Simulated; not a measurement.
# ZnO: Hf on a Zn site, part 2 of 4

What does Hf on a Zn site do to the electrons of ZnO (P6_3mc host)? The defect is relaxed in a supercell and its densities are compared with the perfect crystal's.

DFT PBE, scalar-relativistic, plane waves, PAW. The steps go on from the part before.

**4. The neutral defect**

The input, input.yaml:

```yaml
crystal:
  lattice:
    - [-4.873962, 2.813983, 5.205709]
    - [4.873962, -2.813983, 5.205709]
    - [4.873962, 8.44195, -5.205709]
  atoms:
    - { symbol: Hf, position: [0.4021420833, 0.2335452789, 0.166694077], spin: 0.2 }
    - { symbol: Zn, position: [0.929752746, 0.7684322068, 0.1666925651] }
    - { symbol: Zn, position: [0.7637523378, 0.0798370502, 0.3397286904] }
    - { symbol: Zn, position: [0.2474438163, 0.5939469612, 0.3390687523] }
    - { symbol: Zn, position: [0.082184723, 0.9180338266, 0.5007216452] }
    - { symbol: Zn, position: [0.5872445864, 0.4228922207, 0.5113570084] }
    - { symbol: Zn, position: [0.414076183, 0.7464225521, 0.663209816] }
    - { symbol: Zn, position: [0.9175684906, 0.249909976, 0.6701845397] }
    - { symbol: Zn, position: [0.7481489339, 0.5840078422, 0.8326640473] }
    - { symbol: Zn, position: [0.2425701076, 0.0782287309, 0.8220363356] }
    - { symbol: Zn, position: [0.0750679994, 0.4215802353, -0.0056856339] }
    - { symbol: Zn, position: [0.5907002936, 0.90679896, -0.0063312886] }
    - { symbol: Zn, position: [-0.016508963, 0.1663821827, 0.1666878314] }
    - { symbol: Zn, position: [0.5040707521, 0.6749924366, 0.1666948031] }
    - { symbol: Zn, position: [0.3331598923, -0.0088645702, 0.3422898663] }
    - { symbol: Zn, position: [0.8382168958, 0.5090072797, 0.3364094923] }
    - { symbol: Zn, position: [0.6677418958, 0.8324877706, 0.5032842339] }
    - { symbol: Zn, position: [0.1653112091, 0.3330344755, 0.5009467969] }
    - { symbol: Zn, position: [-0.0026300418, 0.6618273032, 0.6638144721] }
    - { symbol: Zn, position: [0.5002426773, 0.1647091389, 0.6695765533] }
    - { symbol: Zn, position: [0.3311532339, 0.4958980322, 0.830102955] }
    - { symbol: Zn, position: [0.8310474256, -0.0012234466, 0.8324403946] }
    - { symbol: Zn, position: [0.6684987913, 0.3392869189, -0.0030266849] }
    - { symbol: Zn, position: [0.15754939, 0.8155336698, -0.0088995315] }
    - { symbol: O, position: [0.1878630509, 0.3602865901, 0.1666807078], spin: 0.2 }
    - { symbol: O, position: [0.6943755295, 0.8617493635, 0.1666993941] }
    - { symbol: O, position: [0.5283425659, 0.1898809331, 0.3372251012], spin: 0.2 }
    - { symbol: O, position: [0.0197199658, 0.6956894671, 0.3287943108] }
    - { symbol: O, position: [0.8570136407, 0.023258741, 0.5045403572] }
    - { symbol: O, position: [0.3546125297, 0.5185746209, 0.4958561088] }
    - { symbol: O, position: [0.187377403, 0.8506095347, 0.6632493942] }
    - { symbol: O, position: [0.6908232183, 0.3540485297, 0.6701393106] }
    - { symbol: O, position: [0.5191675811, 0.6854186152, 0.8288530597] }
    - { symbol: O, position: [0.0254401678, 0.1894082794, 0.8375367097] }
    - { symbol: O, position: [0.8576127113, 0.5335864407, 0.0045901683] }
    - { symbol: O, position: [0.3577859755, 0.0193489274, -0.0038423312], spin: 0.2 }
    - { symbol: O, position: [0.5906985156, 0.4249600651, 0.1666945753], spin: 0.2 }
    - { symbol: O, position: [0.1331533254, 0.9661913579, 0.1666963495] }
    - { symbol: O, position: [0.9369121869, 0.279363807, 0.3347092581] }
    - { symbol: O, position: [0.4440277408, 0.7691813876, 0.3327931608] }
    - { symbol: O, position: [0.2744162197, 0.1092792993, 0.5033740242] }
    - { symbol: O, position: [0.7694242939, 0.6028728505, 0.4977378925] }
    - { symbol: O, position: [0.6048738758, 0.9381994617, 0.6671867001] }
    - { symbol: O, position: [0.1043858416, 0.4377048363, 0.6661978812] }
    - { symbol: O, position: [0.9377295899, 0.7725951354, 0.8300104915] }
    - { symbol: O, position: [0.4383693414, 0.2718270758, 0.8356518559] }
    - { symbol: O, position: [0.2779340963, 0.6030846101, 0.0005945922] }
    - { symbol: O, position: [0.7688795127, 0.1113356658, -0.0013250176] }
magnetization:
  spin_polarized: true
basis:
  ecutwfc: 420
  fft_grid_basis: typed
kpoints:
  mp_grid: { grid: [2, 2, 2] }
hamiltonian:
  xc: pbe
  pseudopotentials: { kind: paw }
scf:
  occupations: { method: gaussian, width: 0.05 }
output:
  forces: true
  stress: false
  eigenvalues: true
  bader: true
  write_density: true
  volumetric_format: npy
  populations: true
```

Started as:

```console
$ dft run input.yaml --threads 8 --pin off --max-ram 16384MiB --backend cpu --events-out ev --progress --plain --runs-dir out
```

The log of the run:

```text
Warning: at least one further symmetry operation maps every atom of the structure, as the run holds it, onto an atom to within 3.22e-5 (fractional), and is not used: no operation is sought that the atoms, as the run holds them, miss by more than 2.00e-5, twice crystal.symmetry.tolerance (1.0e-5). The run uses 1 unitary operations. The run imposes no operation that its atoms and lattice do not hold. Figures that only the operations left out would make equal are not made equal, and some can differ by far more than the structure misses those operations by: interpolated phonon frequencies and what the tetrahedron methods give by atom among them (crystal.symmetry.tolerance lists what is known). If the more symmetric structure is meant (of a frozen-density pass: in the run whose state it reads), write the positions to more decimals or symmetrise them. If the atoms are displaced on purpose, the operation is rightly left out
Warning: RAYON_NUM_THREADS=8 ignored (pool sized by the plan → 8); use --threads N
Engine: dft, aarch64-unknown-linux-gnu
Pseudopotentials: kind: paw
Pseudopotential: Hf, paw, valence charge 26, recommended cutoff 420 eV (normal), Hf.paw
Pseudopotential: Zn, paw, valence charge 12, recommended cutoff 420 eV (normal), Zn.paw
Pseudopotential: O, paw, valence charge 6, recommended cutoff 420 eV (normal), O.paw
Functional definition: PBE
  parameter kappa = 0.804
  parameter beta = 0.06672455060314922
  exchange = pbe_x(kappa = kappa, mu = beta*pi^2/3)
  correlation = pbe_c(beta = beta)
Crystal: 48 atoms, lattice volume = 571.181 Å³
Basis set: ecut = 420 eV, 11191 PW (Γ), exchange–correlation on 108×108×150 points (8 copies of the dense FFT grid, shifted against one another)
Bands: 272, of which v1, the nominal top of the filled ones, is band 223 counted from 1 (222 counted from 0)
Symmetry: 1 space group operations
Space group: P1 (ITA 1), of the structure as read, at distance tolerance 8.3e-5 Å
Magnetic group: BNS 1.1 (UNI 1), of the structure as read, at distance tolerance 8.3e-5 Å
k-points: 8
Non-local potential: Hf, projectors of the file, l = 0: 3, l = 1: 2, l = 2: 2, l = 3: 3
Non-local potential: Zn, projectors of the file, l = 0: 2, l = 1: 2, l = 2: 3, l = 3: 1
Non-local potential: O, projectors of the file, l = 0: 2, l = 1: 2, l = 2: 1
PAW form: soft (Blöchl's): semilocal exchange-correlation on the pseudo side does not see the compensation charge
PAW one-centre angular grid: Hf, 590 points (default); XC on 64 Gauss nodes
PAW one-centre angular grid: Zn, 590 points (default); XC on 64 Gauss nodes
PAW one-centre angular grid: O, 110 points (default); XC on 64 Gauss nodes
Initial density: superposition of atomic densities (chi_scale 0.1, normalization cell, long waves kept (reshape's long-wave potential 0.32 eV rms))
Starting moments: Σ|m| = 1 μB on 5 of 48 sites
Initial wavefunctions: pseudopotential atomic-orbital guess
Functional: x = pbe(κ = 0.804, μ = 0.2195149727645171), c = pbe(β = 0.06672455060314922)
SCF iter   1: F=—  HF=-105696.823979 eV  |F-HF|=—  |Δ(HF+E_count)|=         —  Δρ=5.31e-2 (↑5.31e-2 ↓5.10e-2)  dr2=5.28e1  dr2_m=1.21e-1  M=0.206 μB ∫|m|=0.245 μB  β_m=0.30  ethr=3.10e-3  ⟨swp⟩=6.1  Hψ=18081  notcnv=0
Mixer restart at iter 1: flushing history
preconditioner: auto → Kerker (q_TF=auto, 2.618 Å⁻¹)  [metal: Δε(μ)=0.034 eV  Ē_g=13.783 eV  σ=0.050 eV  W_gap=0.35  n_scr=172 (ndim 8)  ℏωp=32.5 eV  f_vac=0.000  D(μ)=8.85/eV (n_scr^D=36)]
spin=Collinear: Kerker preconditioning applied to the charge; magnetization (m = ρ↑ − ρ↓) channel mixes plain (no charge-response kernel on spin).
SCF iter   2: F=—  HF=-105689.223312 eV  |F-HF|=—  |Δ(HF+E_count)|=    7.60e0  Δρ=2.94e-2 (↑2.94e-2 ↓2.92e-2)  dr2=2.13e1  dr2_m=7.23e-2  M=0.047 μB ∫|m|=0.091 μB  β_m=0.45  ethr=3.10e-3  ⟨swp⟩=3.0  Hψ=8736  notcnv=0  defer=646
[... 1 line left out ...]
spin=Collinear: Resta preconditioning applied to the charge; magnetization (m = ρ↑ − ρ↓) channel mixes plain (no charge-response kernel on spin).
[... 10 lines left out ...]
SCF iter  13: F=—  HF=-105688.319225 eV  |F-HF|=—  |Δ(HF+E_count)|=   2.76e-7  Δρ=4.17e-6 (↑4.16e-6 ↓4.17e-6)  dr2=4.21e-7  dr2_m=1.97e-11  M=0.000 μB ∫|m|=0.000 μB  β_m=0.64  ethr=4.69e-10  ⟨swp⟩=2.0  Hψ=7566  notcnv=0  defer=683
SCF iter  14: F=—  HF=-105688.319226 eV  |F-HF|=—  |Δ(HF+E_count)|=   1.58e-7  Δρ=1.78e-6 (↑1.78e-6 ↓1.77e-6)  dr2=7.51e-8  dr2_m=3.07e-12  M=0.000 μB ∫|m|=0.000 μB  β_m=0.82  ethr=9.44e-11  ⟨swp⟩=2.0  Hψ=7910  notcnv=0  defer=683
SCF iter  15: F=-105688.319226 eV  HF=-105688.319226 eV  |F-HF|=1.39e-8  |Δ(HF+E_count)|=   5.45e-8  Δρ=9.33e-7 (↑9.29e-7 ↓9.33e-7)  dr2=1.61e-8  dr2_m=3.34e-13  M=0.000 μB ∫|m|=0.000 μB  ethr=1.68e-11  ⟨swp⟩=10.0  Hψ=23537  notcnv=0
SCF 1 converged in 15 iterations: F = -105688.319226 eV  dr2 = 1.61e-8
WARN: the starting moments were not kept: the SCF closed with an absolute magnetisation of 2.2e-6 μB, where they sum to 1 μB in size (5 sites). That is at most 0.1 of that sum. Measured as dr2_m measures the in/out step, that magnetisation stands 1.2e-13 eV from none, at or under the dr2_threshold of 1.0e-7 eV: it is no larger than a step whose dr2_m would equal this threshold. The system may hold no moment; this SCF shows only that its start led to no more than that. To try another start: raise the starting moments (crystal.atoms[].spin, magnetization.per_species, magnetization.initial_magnetization, or on a non-collinear deck that types none of these the spinor_matrix: blocks that start its atoms; where the total moment is fixed, keep their sum and leave initial_magnetization as it is; typed ones take the place of any that the run laid by itself, positive ones on a crystal's lanthanoids without a Hubbard term where scf.initial_density.shell_occupations: [] is typed) or, if the notice of its spin-set hold's release reads "site moments contracting" or "site moments show no strong build", lengthen the hold (scf.mixing.spin_hold: { on: { confirm: 4 } }). Each may lead to a state that holds a moment. A second SCF, from the converged charge density, with the starting moments and any scf.initial_density.shell_occupations laid on it anew, would have followed, and was not run: the deck does not ask for one (magnetization.retry_lost_moments is false, the default). To let it run, set magnetization.retry_lost_moments: true and run the deck again, where that key's refused combinations let it; where memory then withholds it, that run's warning says so.
SCF converged after 15 iterations
Magnetization: 0.0000 μB (223.0000 up, 223.0000 down)
Absolute magnetization: 0.0000 μB (∫|ρ↑−ρ↓|, with the PAW one-centre terms)
Spin contamination: 0.0000 ħ² per cell (⟨S²⟩ above its minimum at these occupations)
Per-site moments (μB) at R_I (Å): [(2.154488513915848e-8, 0.8132713801431574), (-1.8677993553347735e-9, 0.8150656283342174), (-1.1804337769408862e-9, 0.7974281174797614), (-1.0999537175062307e-9, 0.8052727603642946), (-1.1461808809053282e-10, 0.8119096085022488), (-5.729913643354864e-10, 0.7992636333251341), (5.57650190335419e-10, 0.811990571039659), (4.724883873057437e-10, 0.8119933615954416), (-3.212924577737865e-10, 0.8118968143514944), (-4.969168908957627e-10, 0.7992673720358172), (-1.1511988758589377e-9, 0.8052742356888866), (-1.2127553754071962e-9, 0.7974264118396936), (-2.402783640608893e-10, 0.8007970722905682), (5.764175216503677e-10, 0.8090454701886609), (-1.8779362900064616e-9, 0.7974056955806308), (1.053433497923975e-9, 0.805617915560134), (4.252443692826871e-10, 0.8093801835284552), (3.806904844511253e-10, 0.8108018010172919), (5.743577160023481e-10, 0.8104967479804789), (5.892758945726351e-10, 0.810501686851987), (4.73699660464062e-10, 0.809380247577851), (2.6633595039564486e-10, 0.8108048669084665), (1.0851586690547425e-9, 0.8056175381366922), (-1.948380294710866e-9, 0.7974080027552142), (-6.322103774224744e-8, 0.8136942731078156), (5.011734530301203e-8, 0.8097173554291738), (-6.974535326530874e-8, 0.8132713801431574), (7.06926133180488e-8, 0.8052727603642946), (3.084846954233917e-8, 0.7974281174797614), (1.7290366886635095e-8, 0.8056581888456406), (2.2104258095034245e-8, 0.7992673720358172), (2.0537399834569938e-8, 0.7992636333251341), (3.0018718785144745e-8, 0.7974264118396936), (1.7878795735703726e-8, 0.8056537245072998), (6.999107384620612e-8, 0.8052742356888866), (-6.953484998107476e-8, 0.813272543070902), (-7.310330031488753e-8, 0.8159589947227278), (-1.1720207426345304e-8, 0.8194145479278024), (4.049340855271046e-8, 0.8008057920095955), (1.9910635413322592e-8, 0.8037708114047458), (1.574118104399524e-8, 0.7974056955806308), (3.4166939250170534e-8, 0.805617915560134), (2.0028490643975717e-8, 0.8093801835284552), (2.1001534574459166e-8, 0.809380247577851), (1.5362132384243703e-8, 0.7974080027552142), (3.492751201317994e-8, 0.8056175381366922), (2.00933873027615e-8, 0.8037787473759922), (4.0161179960085375e-8, 0.8007970722905682)]
Free energy (F): -105688.319226 eV
Harris-Foulkes:  -105688.319226 eV  (|F-HF|=1.39e-8)
Internal energy: -105688.307960 eV  (E = F + TS)
E sigma→0 (E₀):  -105688.313593 eV
Entropy (-TS):   -0.011265 eV (-0.235 meV/atom)
Fermi energy:    10.419040 eV
--- Per-component energies (eV) ---
  E_band       = 710.042810
  E_kinetic    = 7648.858821
  E_local      = -52576.272796  (includes V_loc(G=0)·N_el)
  E_nonlocal   = 14153.570677
  E_hartree    = 21950.436638
  E_xc         = -5211.282562
  E_vxc        = -3704.181353  (∫ρ·V_xc dr)
  E_paw        = -52853.567274  (= ΣΔE_a)
  E_vpaw       = -8712.864076  (= ΣTr[D̂ρ^β])
  E_aug_tail   = 0.050747  (compensation charges beyond the density's cutoff)
  E_ewald      = -38800.102211
  E_smearing   = -0.011265  (= −TS)
  E_closure    = -0.000000  (closes the sum)
  Σ components = -105688.319226   (vs F -105688.319226, Δ=0.00e0)
--- Forces (eV/Å), atoms counted from 1 ---
  atom   1  Hf     0.00065887    -0.00070627    -0.01973239
  atom   2  Zn    -0.00158524     0.00096822     0.00594706
  atom   3  Zn     0.01594160    -0.02437087    -0.00048685
  atom   4  Zn    -0.01625250    -0.01152380     0.00377696
  atom   5  Zn    -0.00697977    -0.00492913    -0.00216065
  atom   6  Zn    -0.02122134    -0.01645762     0.00070383
  atom   7  Zn    -0.00237224     0.00078790    -0.00592277
  atom   8  Zn    -0.00202262     0.00149362    -0.00611690
  atom   9  Zn     0.00044506     0.00861191    -0.00220502
  atom  10  Zn     0.00345312     0.02623593     0.00091002
  atom  11  Zn     0.00183488     0.01957464     0.00371397
  atom  12  Zn     0.02911307    -0.00163164    -0.00029466
  atom  13  Zn    -0.00053235     0.00047328     0.02072538
  atom  14  Zn    -0.01270070     0.00744021    -0.01417912
  atom  15  Zn    -0.01200015    -0.01243305     0.02721786
  atom  16  Zn    -0.00181108    -0.01449526    -0.02636603
  atom  17  Zn    -0.00928629    -0.00809532    -0.00289511
  atom  18  Zn     0.00205010    -0.01446487     0.00335350
  atom  19  Zn     0.00028827    -0.01349546    -0.00199642
  atom  20  Zn     0.01163078     0.00654452    -0.00192536
  atom  21  Zn     0.00244190     0.01206394    -0.00295810
  atom  22  Zn     0.01351466     0.00530496     0.00327686
  atom  23  Zn     0.01175023     0.00894317    -0.02654532
  atom  24  Zn     0.00464085     0.01658827     0.02736553
  atom  25  O      0.00254351    -0.00045586    -0.02709011
  atom  26  O      0.00087170    -0.00068295     0.00603781
  atom  27  O     -0.00309883     0.01163375    -0.02697195
  atom  28  O      0.00457140     0.00929415     0.00010105
  atom  29  O      0.00391794     0.00630535     0.00221844
  atom  30  O      0.01168151     0.01248537     0.00547103
  atom  31  O     -0.00186689     0.00235609     0.00266313
  atom  32  O     -0.00276034     0.00046639     0.00268626
  atom  33  O     -0.00344698    -0.00662527     0.00206154
  atom  34  O     -0.00503289    -0.01678219     0.00570285
  atom  35  O     -0.00566120    -0.00860605     0.00021769
  atom  36  O     -0.01193784    -0.00220196    -0.02667318
  atom  37  O      0.00657328    -0.00394301     0.04324250
  atom  38  O     -0.00213059     0.00126530     0.00417782
  atom  39  O     -0.00134052     0.01083645     0.00229581
  atom  40  O      0.01011161     0.00233807     0.00313811
  atom  41  O      0.00145416     0.00388625    -0.01477509
  atom  42  O      0.00367957     0.01191073     0.01813328
  atom  43  O     -0.00163071    -0.00140627     0.00259211
  atom  44  O      0.00047716     0.00221630     0.00244455
  atom  45  O     -0.00265235    -0.00312273    -0.01466181
  atom  46  O     -0.00873645    -0.00912276     0.01821795
  atom  47  O      0.00327453    -0.01012412     0.00319668
  atom  48  O     -0.00986716    -0.00434404     0.00231040
  max |Σ_I F_I| component: 5.69e-5 eV/Å
--- Band table (eV; the first three rows and the last of 16) ---
[... 4 lines left out ...]
--- Löwdin populations: 48 sites ---
  site symbol       q [e]    m [muB]
     0     Hf     24.7870     0.0000
     1     Zn     10.6736    -0.0000
     2     Zn     10.6139     0.0000
     3     Zn     10.6109     0.0000
     4     Zn     10.6240     0.0000
     5     Zn     10.5934     0.0000
     6     Zn     10.6049     0.0000
     7     Zn     10.6049     0.0000
     8     Zn     10.6240     0.0000
     9     Zn     10.5934     0.0000
    10     Zn     10.6109     0.0000
    11     Zn     10.6139     0.0000
    12     Zn     10.6211     0.0000
    13     Zn     10.6149     0.0000
    14     Zn     10.6224     0.0000
    15     Zn     10.6081     0.0000
    16     Zn     10.6039     0.0000
    17     Zn     10.6076     0.0000
    18     Zn     10.6043     0.0000
    19     Zn     10.6043     0.0000
    20     Zn     10.6039     0.0000
    21     Zn     10.6076     0.0000
    22     Zn     10.6081     0.0000
    23     Zn     10.6224     0.0000
    24      O      6.9923    -0.0000
    25      O      7.2522     0.0000
    26      O      6.9893    -0.0000
    27      O      7.2538     0.0000
    28      O      7.2622     0.0000
    29      O      7.2601     0.0000
    30      O      7.2618     0.0000
    31      O      7.2618     0.0000
    32      O      7.2622     0.0000
    33      O      7.2601     0.0000
    34      O      7.2538     0.0000
    35      O      6.9893    -0.0000
    36      O      6.9815    -0.0000
    37      O      7.2196    -0.0000
    38      O      7.2606     0.0000
    39      O      7.2608     0.0000
    40      O      7.2602     0.0000
    41      O      7.2635     0.0000
    42      O      7.2631     0.0000
    43      O      7.2631     0.0000
    44      O      7.2602     0.0000
    45      O      7.2635     0.0000
    46      O      7.2608     0.0000
    47      O      7.2606     0.0000
  spilling = 0.008970 (of n_electrons = 446.000000)
--- Bader charges: 48 sites ---
  site symbol  charge [e]  shift [e]    m [muB]
     0     Hf      2.4781     0.0081     0.0000
     1     Zn      1.1400     0.0098     0.0000
     2     Zn      1.1791     0.0113     0.0000
     3     Zn      1.1814     0.0115     0.0000
     4     Zn      1.1766     0.0116     0.0000
     5     Zn      1.1955     0.0118     0.0000
     6     Zn      1.1921     0.0118     0.0000
     7     Zn      1.1921     0.0118     0.0000
     8     Zn      1.1766     0.0116     0.0000
     9     Zn      1.1956     0.0118     0.0000
    10     Zn      1.1815     0.0115     0.0000
    11     Zn      1.1791     0.0113     0.0000
    12     Zn      1.1730     0.0115     0.0000
    13     Zn      1.1822     0.0109     0.0000
    14     Zn      1.1724     0.0114     0.0000
    15     Zn      1.1848     0.0113     0.0000
    16     Zn      1.1929     0.0119     0.0000
    17     Zn      1.1921     0.0117     0.0000
    18     Zn      1.1928     0.0118     0.0000
    19     Zn      1.1929     0.0118     0.0000
    20     Zn      1.1929     0.0119     0.0000
    21     Zn      1.1921     0.0117     0.0000
    22     Zn      1.1848     0.0113     0.0000
    23     Zn      1.1724     0.0114     0.0000
    24      O     -1.2695     0.0072     0.0000
    25      O     -1.2319     0.0116     0.0000
    26      O     -1.2695     0.0070     0.0000
    27      O     -1.2260     0.0123     0.0000
    28      O     -1.2266     0.0127     0.0000
    29      O     -1.2322     0.0123     0.0000
    30      O     -1.2267     0.0126     0.0000
    31      O     -1.2267     0.0126     0.0000
    32      O     -1.2266     0.0127     0.0000
    33      O     -1.2322     0.0123     0.0000
    34      O     -1.2261     0.0123     0.0000
    35      O     -1.2695     0.0070     0.0000
    36      O     -1.2676     0.0066     0.0000
    37      O     -1.2686     0.0095     0.0000
    38      O     -1.2306     0.0124     0.0000
    39      O     -1.2305     0.0124     0.0000
    40      O     -1.2282     0.0124     0.0000
    41      O     -1.2295     0.0125     0.0000
    42      O     -1.2277     0.0123     0.0000
    43      O     -1.2277     0.0123     0.0000
    44      O     -1.2281     0.0124     0.0000
    45      O     -1.2295     0.0125     0.0000
    46      O     -1.2305     0.0124     0.0000
    47      O     -1.2306     0.0124     0.0000
  estimated error of the sums over rays = 3.9e-4 e
```

Run time: 2.2 min. Hardware: 8 threads of Arm Neoverse V2, shared host; peak memory 6.1 GiB.

Density of the defect cell less that of the perfect one in a lattice plane of the grid's cell (edges 7.67 and 7.67 Å, at 0.167 of the third edge), which holds Hf and Zn and O.

Ten even steps from '0' (-9.52 e/Å³) to '9' (15.62 e/Å³):
```
332344333333333333333333
332333333333333334433333
333333333333333333333344
433333333333333333333477
433333333333433333333004
333333333334553333333213
333333333332133333333333
333333333333333333333333
333333333333333333333333
333333333333333333333333
333333333333343333333333
333333333333444333333333
333333333443344333333333
333333334544333333333333
333333346703433333333333
213333346986433333333346
113333344554333333333347
333333333333333333333334
333443333333333333333333
333454333333333333333333
```
Columns run along the first of these edges and rows up along the second, over one cell in 24 and 20 even steps from the bottom left corner. Atoms in the plane (fractional): Hf at (0.40, 0.23), Zn at (0.93, 0.77), Zn at (0.98, 0.17), Zn at (0.50, 0.67), O at (0.19, 0.36), O at (0.69, 0.86), O at (0.59, 0.42), O at (0.13, 0.97).

[end of part 2 of 4]
